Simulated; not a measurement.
# GeHO (quartet): B3LYP, r2SCAN0, BHLYP over a scan of the scale of all distances, cc-pVDZ

How well do these functionals follow the top wave-function level for GeHO (quartet) over a scan of the scale of all distances?

Program: an electronic-structure code, Gaussian basis. Level of theory: cc-pVDZ, all electrons in the functionals. These are calculated values, not measurements.

To be run: B3LYP, r2SCAN0, BHLYP, at 0.877; 1.000; 1.142; 1.318; 1.529; 1.762; 2.017; 2.421.

31 further runs of the same task are left out: 2 for a known fault of the program, 23 that didn't finish, 6 set aside as unsound or not needed.

### Step 1. The system

The geometry derives from a PBE0/def2-TZVP stationary point (not a proven minimum). All distances are scaled together. No spin-orbit coupling is included. The filled d shell of Ge may be among the frozen orbitals whatever the setting's name suggests; the logs give the count.

3 atoms, charge 0, spin multiplicity 4.

Atoms are counted from 1 here; the program's logs count them from 0.

Bond lengths: Ge1–O2 1.855 Å, Ge1–H3 1.563 Å. Angles: O2–Ge1–H3 114.5°.

As a file:

```xyz
3
GeHO
Ge    0.00000   -0.03754    0.32199
O     0.00000    0.08618   -1.52896
H     0.00000    1.33754    1.06426
```

No dispersion term is added. B3LYP takes the VWN-RPA correlation.

The geometry shown and the zero of energy belong to the point 1.000. The yardstick, RCCSDT(Q), and other wave-function levels (R restricted, U unrestricted, valence and pair active spaces) come from earlier runs.

### Step 2. B3LYP, 0.877

File in.yaml:

```yaml
crystal:
  periodic: [false, false, false]
  atoms:
    - {symbol: Ge, position_ang: [0.000000, -0.032923, 0.282390]}
    - {symbol: O, position_ang: [0.000000, 0.075576, -1.340898]}
    - {symbol: H, position_ang: [0.000000, 1.173024, 0.933355]}
basis:
  gaussian: {orbitals: cc-pVDZ}
magnetization: {spin_polarized: true, initial_magnetization: 3}
hamiltonian: {xc: {name: B3LYP}}
```

The run is started by

```bash
dft run in.yaml --threads 1 --pin off --events-out ev --progress --plain --max-ram 2393MiB
```

Standard output:

```text
Functional definition: B3LYP
  name "B3LYP"
  cite "Stephens, Devlin, Chabalowski & Frisch, J. Phys. Chem. 98, 11623 (1994) doi:10.1021/j100096a001"
  cite "Becke, Phys. Rev. A 38, 3098 (1988) doi:10.1103/PhysRevA.38.3098"
  cite "Lee, Yang & Parr, Phys. Rev. B 37, 785 (1988) doi:10.1103/PhysRevB.37.785"
  cite "Vosko, Wilk & Nusair, Can. J. Phys. 58, 1200 (1980) doi:10.1139/p80-159"
  parameter a0 = 0.2
  parameter ax = 0.72
  parameter ac = 0.81
  exchange = (1 - a0 - ax)*slater_x + ax*b88_x + a0*exact_x
  correlation = (1 - ac)*vwn_rpa_c + ac*lyp_c
503 factors; integrals over basis functions are off by at most 9.7e-4 eV
mean field evaluation 1: about -58574.5907 eV, gradient 1.8e1 eV
mean field evaluation 2: about -58571.8275 eV, gradient 3.1e1 eV
mean field evaluation 4: about -58575.8848 eV, gradient 6.5e-1 eV
mean field evaluation 8: about -58575.9093 eV, gradient 1.3e-1 eV
mean field evaluation 16: about -58575.9105 eV, gradient 2.2e-4 eV
mean field evaluation 32: about -58575.8627 eV, gradient 3.1e0 eV
mean field -58575.91046087 eV, -2152.6250052588 hartree, gradient 4.6e-6 eV, S^2 3.753623; 3 other end points of the search recorded, 0 dependent functions left out
reference -58575.91063836 eV, -2152.6250117816 hartree; 22, 19 occupied and 24, 27 virtual orbitals, 503 factors
Total energy: -58575.91063836 eV, -2152.6250117816 hartree
```

It took 4.1 s on 1 thread of Arm Neoverse V1, shared host.

From the report: ⟨S²⟩ of the determinant 3.754 (pure quartet: 3.75).

### Step 3. B3LYP, 1.000

File in.yaml:

```yaml
crystal:
  periodic: [false, false, false]
  atoms:
    - {symbol: Ge, position_ang: [0.000000, -0.037540, 0.321995]}
    - {symbol: O, position_ang: [0.000000, 0.086176, -1.528961]}
    - {symbol: H, position_ang: [0.000000, 1.337542, 1.064259]}
basis:
  gaussian: {orbitals: cc-pVDZ}
magnetization: {spin_polarized: true, initial_magnetization: 3}
hamiltonian: {xc: {name: B3LYP}}
```

Same command.

Standard output (excerpt; [...] marks lines left out):

```text
Functional definition: B3LYP
  name "B3LYP"
  cite "Stephens, Devlin, Chabalowski & Frisch, J. Phys. Chem. 98, 11623 (1994) doi:10.1021/j100096a001"
  cite "Becke, Phys. Rev. A 38, 3098 (1988) doi:10.1103/PhysRevA.38.3098"
  cite "Lee, Yang & Parr, Phys. Rev. B 37, 785 (1988) doi:10.1103/PhysRevB.37.785"
  cite "Vosko, Wilk & Nusair, Can. J. Phys. 58, 1200 (1980) doi:10.1139/p80-159"
[...]
500 factors; integrals over basis functions are off by at most 1.2e-3 eV
[...]
mean field -58577.27302994 eV, -2152.6750787485 hartree, gradient 2.4e-6 eV, S^2 3.756566; 2 other end points of the search recorded, 0 dependent functions left out
reference -58577.27320970 eV, -2152.6750853547 hartree; 22, 19 occupied and 24, 27 virtual orbitals, 500 factors
Total energy: -58577.27320970 eV, -2152.6750853547 hartree
```

Wall time 5 s (1 thread of Arm Neoverse V1, shared host).

From the report: ⟨S²⟩ of the determinant 3.757 (pure quartet: 3.75).

### Step 4. B3LYP, 1.142

File in.yaml:

```yaml
crystal:
  periodic: [false, false, false]
  atoms:
    - {symbol: Ge, position_ang: [0.000000, -0.042871, 0.367719]}
    - {symbol: O, position_ang: [0.000000, 0.098413, -1.746073]}
    - {symbol: H, position_ang: [0.000000, 1.527473, 1.215384]}
basis:
  gaussian: {orbitals: cc-pVDZ}
magnetization: {spin_polarized: true, initial_magnetization: 3}
hamiltonian: {xc: {name: B3LYP}}
```

The command is unchanged.

Standard output (excerpt; [...] marks lines left out):

```text
Functional definition: B3LYP
  name "B3LYP"
  cite "Stephens, Devlin, Chabalowski & Frisch, J. Phys. Chem. 98, 11623 (1994) doi:10.1021/j100096a001"
  cite "Becke, Phys. Rev. A 38, 3098 (1988) doi:10.1103/PhysRevA.38.3098"
  cite "Lee, Yang & Parr, Phys. Rev. B 37, 785 (1988) doi:10.1103/PhysRevB.37.785"
  cite "Vosko, Wilk & Nusair, Can. J. Phys. 58, 1200 (1980) doi:10.1139/p80-159"
[...]
502 factors; integrals over basis functions are off by at most 8.9e-4 eV
[...]
mean field -58576.86866972 eV, -2152.6602187846 hartree, gradient 2.2e-6 eV, S^2 3.765775; 1 other end points of the search recorded, 0 dependent functions left out
reference -58576.86885074 eV, -2152.6602254369 hartree; 22, 19 occupied and 24, 27 virtual orbitals, 502 factors
Total energy: -58576.86885074 eV, -2152.6602254369 hartree
```

Wall time 2.8 s (1 thread of Arm Neoverse V1, shared host).

From the report: ⟨S²⟩ of the determinant 3.766 (pure quartet: 3.75).

From 1.000: +0.404 eV.

### Step 5. B3LYP, 1.318

File in.yaml:

```yaml
crystal:
  periodic: [false, false, false]
  atoms:
    - {symbol: Ge, position_ang: [0.000000, -0.049478, 0.424390]}
    - {symbol: O, position_ang: [0.000000, 0.113580, -2.015170]}
    - {symbol: H, position_ang: [0.000000, 1.762880, 1.402694]}
basis:
  gaussian: {orbitals: cc-pVDZ}
magnetization: {spin_polarized: true, initial_magnetization: 3}
hamiltonian: {xc: {name: B3LYP}}
```

The command is unchanged.

Standard output (excerpt; [...] marks lines left out):

```text
Functional definition: B3LYP
  name "B3LYP"
  cite "Stephens, Devlin, Chabalowski & Frisch, J. Phys. Chem. 98, 11623 (1994) doi:10.1021/j100096a001"
  cite "Becke, Phys. Rev. A 38, 3098 (1988) doi:10.1103/PhysRevA.38.3098"
  cite "Lee, Yang & Parr, Phys. Rev. B 37, 785 (1988) doi:10.1103/PhysRevB.37.785"
  cite "Vosko, Wilk & Nusair, Can. J. Phys. 58, 1200 (1980) doi:10.1139/p80-159"
[...]
500 factors; integrals over basis functions are off by at most 1.3e-3 eV
[...]
mean field -58575.76247112 eV, -2152.6195667359 hartree, gradient 3.8e-6 eV, S^2 3.785524; 5 other end points of the search recorded, 0 dependent functions left out
reference -58575.76265528 eV, -2152.6195735035 hartree; 22, 19 occupied and 24, 27 virtual orbitals, 500 factors
Total energy: -58575.76265528 eV, -2152.6195735035 hartree
```

Wall time 3.3 s (1 thread of Arm Neoverse V1, shared host).

From the report: ⟨S²⟩ of the determinant 3.786 (pure quartet: 3.75).

From 1.000: +1.511 eV.

### Step 6. B3LYP, 1.529

File in.yaml:

```yaml
crystal:
  periodic: [false, false, false]
  atoms:
    - {symbol: Ge, position_ang: [0.000000, -0.057399, 0.492331]}
    - {symbol: O, position_ang: [0.000000, 0.131763, -2.337781]}
    - {symbol: H, position_ang: [0.000000, 2.045101, 1.627253]}
basis:
  gaussian: {orbitals: cc-pVDZ}
magnetization: {spin_polarized: true, initial_magnetization: 3}
hamiltonian: {xc: {name: B3LYP}}
```

The command is unchanged.

Standard output (excerpt; [...] marks lines left out):

```text
Functional definition: B3LYP
  name "B3LYP"
  cite "Stephens, Devlin, Chabalowski & Frisch, J. Phys. Chem. 98, 11623 (1994) doi:10.1021/j100096a001"
  cite "Becke, Phys. Rev. A 38, 3098 (1988) doi:10.1103/PhysRevA.38.3098"
  cite "Lee, Yang & Parr, Phys. Rev. B 37, 785 (1988) doi:10.1103/PhysRevB.37.785"
  cite "Vosko, Wilk & Nusair, Can. J. Phys. 58, 1200 (1980) doi:10.1139/p80-159"
[...]
502 factors; integrals over basis functions are off by at most 1.1e-3 eV
[...]
mean field -58574.60535161 eV, -2152.5770433783 hartree, gradient 7.1e-6 eV, S^2 3.812255; 4 other end points of the search recorded, 0 dependent functions left out
reference -58574.60554482 eV, -2152.5770504787 hartree; 22, 19 occupied and 24, 27 virtual orbitals, 502 factors
Total energy: -58574.60554482 eV, -2152.5770504787 hartree
```

Run time: 4.1 s. Hardware: 1 thread of Arm Neoverse V1, shared host.

From the report: ⟨S²⟩ of the determinant 3.812 (pure quartet: 3.75).

From 1.000: +2.668 eV.

### Step 7. B3LYP, 1.762

File in.yaml:

```yaml
crystal:
  periodic: [false, false, false]
  atoms:
    - {symbol: Ge, position_ang: [0.000000, -0.066146, 0.567356]}
    - {symbol: O, position_ang: [0.000000, 0.151842, -2.694029]}
    - {symbol: H, position_ang: [0.000000, 2.356749, 1.875225]}
basis:
  gaussian: {orbitals: cc-pVDZ}
magnetization: {spin_polarized: true, initial_magnetization: 3}
hamiltonian: {xc: {name: B3LYP}}
```

Same command.

Standard output (excerpt; [...] marks lines left out):

```text
Functional definition: B3LYP
  name "B3LYP"
  cite "Stephens, Devlin, Chabalowski & Frisch, J. Phys. Chem. 98, 11623 (1994) doi:10.1021/j100096a001"
  cite "Becke, Phys. Rev. A 38, 3098 (1988) doi:10.1103/PhysRevA.38.3098"
  cite "Lee, Yang & Parr, Phys. Rev. B 37, 785 (1988) doi:10.1103/PhysRevB.37.785"
  cite "Vosko, Wilk & Nusair, Can. J. Phys. 58, 1200 (1980) doi:10.1139/p80-159"
[...]
504 factors; integrals over basis functions are off by at most 6.8e-4 eV
[...]
mean field -58573.64675060 eV, -2152.5418154409 hartree, gradient 9.0e-6 eV, S^2 3.975620; 11 other end points of the search recorded, 0 dependent functions left out
reference -58573.64695173 eV, -2152.5418228323 hartree; 22, 19 occupied and 24, 27 virtual orbitals, 504 factors
Total energy: -58573.64695173 eV, -2152.5418228323 hartree
```

Run time: 13 s. Hardware: 1 thread of Arm Neoverse V1, shared host.

From the report: ⟨S²⟩ of the determinant 3.976 (pure quartet: 3.75).

From 1.000: +3.626 eV.

### Step 8. B3LYP, 2.017

File in.yaml:

```yaml
crystal:
  periodic: [false, false, false]
  atoms:
    - {symbol: Ge, position_ang: [0.000000, -0.075719, 0.649465]}
    - {symbol: O, position_ang: [0.000000, 0.173817, -3.083914]}
    - {symbol: H, position_ang: [0.000000, 2.697822, 2.146611]}
basis:
  gaussian: {orbitals: cc-pVDZ}
magnetization: {spin_polarized: true, initial_magnetization: 3}
hamiltonian: {xc: {name: B3LYP}}
```

Launched as before.

Standard output (excerpt; [...] marks lines left out):

```text
Functional definition: B3LYP
  name "B3LYP"
  cite "Stephens, Devlin, Chabalowski & Frisch, J. Phys. Chem. 98, 11623 (1994) doi:10.1021/j100096a001"
  cite "Becke, Phys. Rev. A 38, 3098 (1988) doi:10.1103/PhysRevA.38.3098"
  cite "Lee, Yang & Parr, Phys. Rev. B 37, 785 (1988) doi:10.1103/PhysRevB.37.785"
  cite "Vosko, Wilk & Nusair, Can. J. Phys. 58, 1200 (1980) doi:10.1139/p80-159"
[...]
503 factors; integrals over basis functions are off by at most 2.1e-4 eV
[...]
mean field -58573.13751310 eV, -2152.5231013078 hartree, gradient 4.2e-6 eV, S^2 4.430743; 15 other end points of the search recorded, 0 dependent functions left out
reference -58573.13774114 eV, -2152.5231096882 hartree; 22, 19 occupied and 24, 27 virtual orbitals, 503 factors
Total energy: -58573.13774114 eV, -2152.5231096882 hartree
```

It took 20 s on 1 thread of Arm Neoverse V1, shared host.

From the report: ⟨S²⟩ of the determinant 4.431 (pure quartet: 3.75). The determinant is far from a pure spin state, so its energy mixes those of several spin states (harmless only where they are near-degenerate, as at dissociation).

From 1.000: +4.135 eV.

### Step 9. B3LYP, 2.421

File in.yaml:

```yaml
crystal:
  periodic: [false, false, false]
  atoms:
    - {symbol: Ge, position_ang: [0.000000, -0.090885, 0.779551]}
    - {symbol: O, position_ang: [0.000000, 0.208632, -3.701614]}
    - {symbol: H, position_ang: [0.000000, 3.238189, 2.576572]}
basis:
  gaussian: {orbitals: cc-pVDZ}
magnetization: {spin_polarized: true, initial_magnetization: 3}
hamiltonian: {xc: {name: B3LYP}}
```

Launched as before.

Standard output (excerpt; [...] marks lines left out):

```text
Functional definition: B3LYP
  name "B3LYP"
  cite "Stephens, Devlin, Chabalowski & Frisch, J. Phys. Chem. 98, 11623 (1994) doi:10.1021/j100096a001"
  cite "Becke, Phys. Rev. A 38, 3098 (1988) doi:10.1103/PhysRevA.38.3098"
  cite "Lee, Yang & Parr, Phys. Rev. B 37, 785 (1988) doi:10.1103/PhysRevB.37.785"
  cite "Vosko, Wilk & Nusair, Can. J. Phys. 58, 1200 (1980) doi:10.1139/p80-159"
[...]
502 factors; integrals over basis functions are off by at most 2.2e-4 eV
[...]
mean field -58572.81722221 eV, -2152.5113308346 hartree, gradient 2.8e-6 eV, S^2 4.664774; 17 other end points of the search recorded, 0 dependent functions left out
reference -58572.81747154 eV, -2152.5113399976 hartree; 22, 19 occupied and 24, 27 virtual orbitals, 502 factors
Total energy: -58572.81747154 eV, -2152.5113399976 hartree
```

Wall time 39 s (1 thread of Arm Neoverse V1, shared host).

From the report: ⟨S²⟩ of the determinant 4.665 (pure quartet: 3.75). The determinant is far from a pure spin state, so its energy mixes those of several spin states (harmless only where they are near-degenerate, as at dissociation).

From 1.000: +4.456 eV.

### Step 10. r2SCAN0, 0.877

File in.yaml:

```yaml
crystal:
  periodic: [false, false, false]
  atoms:
    - {symbol: Ge, position_ang: [0.000000, -0.032923, 0.282390]}
    - {symbol: O, position_ang: [0.000000, 0.075576, -1.340898]}
    - {symbol: H, position_ang: [0.000000, 1.173024, 0.933355]}
basis:
  gaussian: {orbitals: cc-pVDZ}
magnetization: {spin_polarized: true, initial_magnetization: 3}
hamiltonian: {xc: {name: r2SCAN0}}
```

Same command.

Standard output (excerpt; [...] marks lines left out):

```text
Functional definition: r2SCAN0
  name "r2SCAN0"
  cite "Bursch, Neugebauer, Ehlert & Grimme, J. Chem. Phys. 156, 134105 (2022) doi:10.1063/5.0086040"
  cite "Furness, Kaplan, Ning, Perdew & Sun, J. Phys. Chem. Lett. 11, 8208 (2020) doi:10.1021/acs.jpclett.0c02405"
  cite "Furness, Kaplan, Ning, Perdew & Sun, J. Phys. Chem. Lett. 11, 9248 (2020) doi:10.1021/acs.jpclett.0c03077"
  parent r2scan
[...]
503 factors; integrals over basis functions are off by at most 9.7e-4 eV
[...]
mean field -58572.94249964 eV, -2152.5159346953 hartree, gradient 3.1e-6 eV, S^2 3.756135; 1 other end points of the search recorded, 0 dependent functions left out
reference -58572.94250709 eV, -2152.5159349692 hartree; 22, 19 occupied and 24, 27 virtual orbitals, 503 factors
Total energy: -58572.94250709 eV, -2152.5159349692 hartree
```

Wall time 9 s (1 thread of Arm Neoverse V1, shared host).

From the report: ⟨S²⟩ of the determinant 3.756 (pure quartet: 3.75).

### Step 11. r2SCAN0, 1.000

File in.yaml:

```yaml
crystal:
  periodic: [false, false, false]
  atoms:
    - {symbol: Ge, position_ang: [0.000000, -0.037540, 0.321995]}
    - {symbol: O, position_ang: [0.000000, 0.086176, -1.528961]}
    - {symbol: H, position_ang: [0.000000, 1.337542, 1.064259]}
basis:
  gaussian: {orbitals: cc-pVDZ}
magnetization: {spin_polarized: true, initial_magnetization: 3}
hamiltonian: {xc: {name: r2SCAN0}}
```

Same command.

Standard output (excerpt; [...] marks lines left out):

```text
Functional definition: r2SCAN0
  name "r2SCAN0"
  cite "Bursch, Neugebauer, Ehlert & Grimme, J. Chem. Phys. 156, 134105 (2022) doi:10.1063/5.0086040"
  cite "Furness, Kaplan, Ning, Perdew & Sun, J. Phys. Chem. Lett. 11, 8208 (2020) doi:10.1021/acs.jpclett.0c02405"
  cite "Furness, Kaplan, Ning, Perdew & Sun, J. Phys. Chem. Lett. 11, 9248 (2020) doi:10.1021/acs.jpclett.0c03077"
  parent r2scan
[...]
500 factors; integrals over basis functions are off by at most 1.2e-3 eV
[...]
mean field -58574.10694877 eV, -2152.5587274118 hartree, gradient 6.9e-6 eV, S^2 3.761184; 2 other end points of the search recorded, 0 dependent functions left out
reference -58574.10695576 eV, -2152.5587276686 hartree; 22, 19 occupied and 24, 27 virtual orbitals, 500 factors
Total energy: -58574.10695576 eV, -2152.5587276686 hartree
```

Run time: 14 s. Hardware: 1 thread of Arm Neoverse V1, shared host.

From the report: ⟨S²⟩ of the determinant 3.761 (pure quartet: 3.75).

### Step 12. r2SCAN0, 1.142

File in.yaml:

```yaml
crystal:
  periodic: [false, false, false]
  atoms:
    - {symbol: Ge, position_ang: [0.000000, -0.042871, 0.367719]}
    - {symbol: O, position_ang: [0.000000, 0.098413, -1.746073]}
    - {symbol: H, position_ang: [0.000000, 1.527473, 1.215384]}
basis:
  gaussian: {orbitals: cc-pVDZ}
magnetization: {spin_polarized: true, initial_magnetization: 3}
hamiltonian: {xc: {name: r2SCAN0}}
```

Same command.

Standard output (excerpt; [...] marks lines left out):

```text
Functional definition: r2SCAN0
  name "r2SCAN0"
  cite "Bursch, Neugebauer, Ehlert & Grimme, J. Chem. Phys. 156, 134105 (2022) doi:10.1063/5.0086040"
  cite "Furness, Kaplan, Ning, Perdew & Sun, J. Phys. Chem. Lett. 11, 8208 (2020) doi:10.1021/acs.jpclett.0c02405"
  cite "Furness, Kaplan, Ning, Perdew & Sun, J. Phys. Chem. Lett. 11, 9248 (2020) doi:10.1021/acs.jpclett.0c03077"
  parent r2scan
[...]
502 factors; integrals over basis functions are off by at most 8.9e-4 eV
[...]
mean field -58573.47595320 eV, -2152.5355387520 hartree, gradient 3.5e-6 eV, S^2 3.780355; 1 other end points of the search recorded, 0 dependent functions left out
reference -58573.47596000 eV, -2152.5355390019 hartree; 22, 19 occupied and 24, 27 virtual orbitals, 502 factors
Total energy: -58573.47596000 eV, -2152.5355390019 hartree
```

Wall time 7 s (1 thread of Arm Neoverse V1, shared host).

From the report: ⟨S²⟩ of the determinant 3.780 (pure quartet: 3.75).

From 1.000: +0.631 eV.

### Step 13. r2SCAN0, 1.318

File in.yaml:

```yaml
crystal:
  periodic: [false, false, false]
  atoms:
    - {symbol: Ge, position_ang: [0.000000, -0.049478, 0.424390]}
    - {symbol: O, position_ang: [0.000000, 0.113580, -2.015170]}
    - {symbol: H, position_ang: [0.000000, 1.762880, 1.402694]}
basis:
  gaussian: {orbitals: cc-pVDZ}
magnetization: {spin_polarized: true, initial_magnetization: 3}
hamiltonian: {xc: {name: r2SCAN0}}
```

Launched as before.

Standard output (excerpt; [...] marks lines left out):

```text
Functional definition: r2SCAN0
  name "r2SCAN0"
  cite "Bursch, Neugebauer, Ehlert & Grimme, J. Chem. Phys. 156, 134105 (2022) doi:10.1063/5.0086040"
  cite "Furness, Kaplan, Ning, Perdew & Sun, J. Phys. Chem. Lett. 11, 8208 (2020) doi:10.1021/acs.jpclett.0c02405"
  cite "Furness, Kaplan, Ning, Perdew & Sun, J. Phys. Chem. Lett. 11, 9248 (2020) doi:10.1021/acs.jpclett.0c03077"
  parent r2scan
[...]
500 factors; integrals over basis functions are off by at most 1.3e-3 eV
[...]
mean field -58572.18138072 eV, -2152.4879640908 hartree, gradient 4.5e-6 eV, S^2 3.830710; 5 other end points of the search recorded, 0 dependent functions left out
reference -58572.18138753 eV, -2152.4879643413 hartree; 22, 19 occupied and 24, 27 virtual orbitals, 500 factors
Total energy: -58572.18138753 eV, -2152.4879643413 hartree
```

Wall time 8.5 s (1 thread of Arm Neoverse V1, shared host).

From the report: ⟨S²⟩ of the determinant 3.831 (pure quartet: 3.75).

From 1.000: +1.926 eV.

### Step 14. r2SCAN0, 1.529

File in.yaml:

```yaml
crystal:
  periodic: [false, false, false]
  atoms:
    - {symbol: Ge, position_ang: [0.000000, -0.057399, 0.492331]}
    - {symbol: O, position_ang: [0.000000, 0.131763, -2.337781]}
    - {symbol: H, position_ang: [0.000000, 2.045101, 1.627253]}
basis:
  gaussian: {orbitals: cc-pVDZ}
magnetization: {spin_polarized: true, initial_magnetization: 3}
hamiltonian: {xc: {name: r2SCAN0}}
```

Same command.

Standard output (excerpt; [...] marks lines left out):

```text
Functional definition: r2SCAN0
  name "r2SCAN0"
  cite "Bursch, Neugebauer, Ehlert & Grimme, J. Chem. Phys. 156, 134105 (2022) doi:10.1063/5.0086040"
  cite "Furness, Kaplan, Ning, Perdew & Sun, J. Phys. Chem. Lett. 11, 8208 (2020) doi:10.1021/acs.jpclett.0c02405"
  cite "Furness, Kaplan, Ning, Perdew & Sun, J. Phys. Chem. Lett. 11, 9248 (2020) doi:10.1021/acs.jpclett.0c03077"
  parent r2scan
[...]
502 factors; integrals over basis functions are off by at most 1.1e-3 eV
[...]
mean field -58570.97984565 eV, -2152.4438084917 hartree, gradient 5.7e-6 eV, S^2 3.933965; 4 other end points of the search recorded, 0 dependent functions left out
reference -58570.97985265 eV, -2152.4438087487 hartree; 22, 19 occupied and 24, 27 virtual orbitals, 502 factors
Total energy: -58570.97985265 eV, -2152.4438087487 hartree
```

Run time: 11 s. Hardware: 1 thread of Arm Neoverse V1, shared host.

From the report: ⟨S²⟩ of the determinant 3.934 (pure quartet: 3.75).

From 1.000: +3.127 eV.

(Part 1 of 2 ends here.)
